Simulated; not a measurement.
**[MoO3S]2- (MoSO₃ (-2)): a few steps of dynamics**

What does [MoO3S]2- (MoSO₃ (-2)) do in its first 8 fs with a Nosé-Hoover thermostat, with the temperature set to 700 K?

The runs use an electronic-structure code, Gaussian basis; r2SCAN/def2-SVP.

1 further run of the same task is left out (set aside as unsound or not needed). Runs told in other sessions of the task aren't counted.

## (1) The geometry

An earlier r2SCAN-D4/def2-SVPD relaxation fixed the geometry. Mo takes the def2 core potential; no spin-orbit term is included.

5 atoms, charge -2, spin multiplicity 1.

Atoms are counted from 1 here; the program's logs count them from 0.

Bond lengths: Mo1–O2 1.758 Å, Mo1–O3 1.758 Å, Mo1–O4 1.758 Å, Mo1–S5 2.310 Å. Angles: O2–Mo1–O3 108.5°, O2–Mo1–O4 108.5°, O2–Mo1–S5 110.4°, O3–Mo1–O4 108.5°, O3–Mo1–S5 110.4°, O4–Mo1–S5 110.4°.

## (2) The run

File in.yaml:

```yaml
crystal:
  periodic: [false, false, false]
  atoms:
    - {symbol: Mo, position_ang: [0.044514, 0.076552, 0.031921]}
    - {symbol: O, position_ang: [0.070416, 0.082671, 1.789622]}
    - {symbol: O, position_ang: [1.702598, 0.109979, -0.551036]}
    - {symbol: O, position_ang: [-0.770532, 1.533202, -0.519533]}
    - {symbol: S, position_ang: [-1.046996, -1.802403, -0.750984]}
basis:
  gaussian: {orbitals: def2-SVP}
total_charge: -2
hamiltonian: {xc: {name: r2SCAN}}
md: {timestep: 0.5 fs, n_steps: 15, ensemble: nvt_nose_hoover, temperature: 700, initial_velocities: maxwell_boltzmann, seed: 956}
scf: {omitted_lower_state_checks: [starts]}
```

On the command line:

```bash
dft run in.yaml --threads 4 --pin off --events-out ev --progress --plain --max-ram 3916MiB
```

The log of the run, cut to the lines that bear on the results:

```text
Functional definition: r2SCAN
  name "r2SCAN"
  cite "Furness, Kaplan, Ning, Perdew & Sun, J. Phys. Chem. Lett. 11, 8208 (2020) doi:10.1021/acs.jpclett.0c02405"
  cite "Furness, Kaplan, Ning, Perdew & Sun, J. Phys. Chem. Lett. 11, 9248 (2020) doi:10.1021/acs.jpclett.0c03077"
  parent r2scan
[...]
937 factors; their error is unknown
[...]
mean field -18825.77757606 eV, -691.8345653500 hartree, gradient 3.3e-6 eV, S^2 0.000000; 0 other end points of the search recorded, 0 dependent functions left out
[...]
reference -18825.77759420 eV, -691.8345660165 hartree; 28, 28 occupied and 63, 63 virtual orbitals, 937 factors
md step     0: t =     0.00 fs  T =   700.0 K  F+E_penalty+E_count = -18825.77757606 eV  E_kin = 0.271446 eV  conserved = -18825.50613006 eV  (32 SCF iters)
[...]
md step     4: t =     2.00 fs  T =   630.5 K  F+E_penalty+E_count = -18825.75061293 eV  E_kin = 0.244490 eV  conserved = -18825.50612474 eV  (36 SCF iters)
[...]
md step     8: t =     4.00 fs  T =   444.3 K  F+E_penalty+E_count = -18825.67826560 eV  E_kin = 0.172281 eV  conserved = -18825.50600553 eV  (37 SCF iters)
[...]
md step    12: t =     6.00 fs  T =   222.9 K  F+E_penalty+E_count = -18825.59220245 eV  E_kin = 0.086454 eV  conserved = -18825.50581749 eV  (37 SCF iters)
[...]
md step    14: t =     7.00 fs  T =   136.8 K  F+E_penalty+E_count = -18825.55869801 eV  E_kin = 0.053056 eV  conserved = -18825.50573743 eV  (36 SCF iters)
[...]
md step    15: t =     7.50 fs  T =   106.1 K  F+E_penalty+E_count = -18825.54674517 eV  E_kin = 0.041143 eV  conserved = -18825.50570907 eV  (15 SCF iters)
Total energy: -18825.54676298 eV, -691.8260831257 hartree
Atom 0 at     0.057284     0.083677     0.026023 Å, force    -4.509812    -1.214629     2.555717 eV/Å
Atom 1 at     0.091517     0.097084     1.809835 Å, force     0.016246    -0.006382    -0.775295 eV/Å
Atom 2 at     1.632303     0.102117    -0.509668 Å, force     4.320654     0.158951    -1.609118 eV/Å
Atom 3 at    -0.774224     1.517645    -0.515301 Å, force    -0.149750     0.654953    -0.317510 eV/Å
Atom 4 at    -1.058824    -1.819233    -0.766174 Å, force     0.322662     0.407107     0.146207 eV/Å
Dipole moment:     0.318295     0.346512     0.034450 e Å
Checks for a lower state left out: starts
```

Run time: 34 s. Hardware: 4 threads of Arm Neoverse V1, shared host.

## (3) Frames and traces

Step by step, with energies from the first frame:

```tsv
time (fs)	T (K)	potential (meV)	conserved (meV)	Mo1–O3 (Å)
0.0	700	0.0	0.00	1.758
0.5	695	1.8	-0.01	1.749
1.0	682	6.9	-0.01	1.741
1.5	660	15.3	-0.01	1.732
2.0	630	27.0	0.01	1.724
2.5	593	41.6	0.02	1.716
3.0	548	58.8	0.05	1.708
3.5	498	78.3	0.09	1.701
4.0	444	99.3	0.12	1.694
4.5	388	121.3	0.17	1.688
5.0	331	143.5	0.22	1.682
5.5	275	165.1	0.27	1.677
6.0	223	185.4	0.31	1.673
6.5	176	203.5	0.36	1.669
7.0	137	218.9	0.39	1.666
7.5	106	230.8	0.42	1.664
```

Positions (Å) and forces (eV/Å) at 7.5 fs:

```xyz
5

Mo    0.057    0.084    0.026   -4.510   -1.215    2.556
O     0.092    0.097    1.810    0.016   -0.006   -0.775
O     1.632    0.102   -0.510    4.321    0.159   -1.609
O    -0.774    1.518   -0.515   -0.150    0.655   -0.318
S    -1.059   -1.819   -0.766    0.323    0.407    0.146
```

## (4) What came out

| quantity | value |
| --- | --- |
| length | 15 steps of 0.5 fs |
| temperature, first and last frame | 700, 106 K |
| temperature, second half | mean 260 K, from 106 to 444 K |
| swing of the potential | 231 meV |
| largest change of the conserved energy | 0.42 meV |
| range of Mo1–O3 | 1.664 to 1.758 Å |

In words: From 700 K at the start the temperature swings between 106 and 700 K: with 5 atoms it has no steady value yet; energy flows between kinetic and potential parts, and any thermostat adds or takes heat. The conserved energy moves by 0.42 meV, 0.2 % of the potential's swing, so the step is short enough for this stretch. Mo1–O3 swings most, by 0.09 Å; no bond breaks. A run of 8 fs gives no averages.

A small anion of this charge may not be bound in the gas phase; the finite basis can hold electrons that would leave.
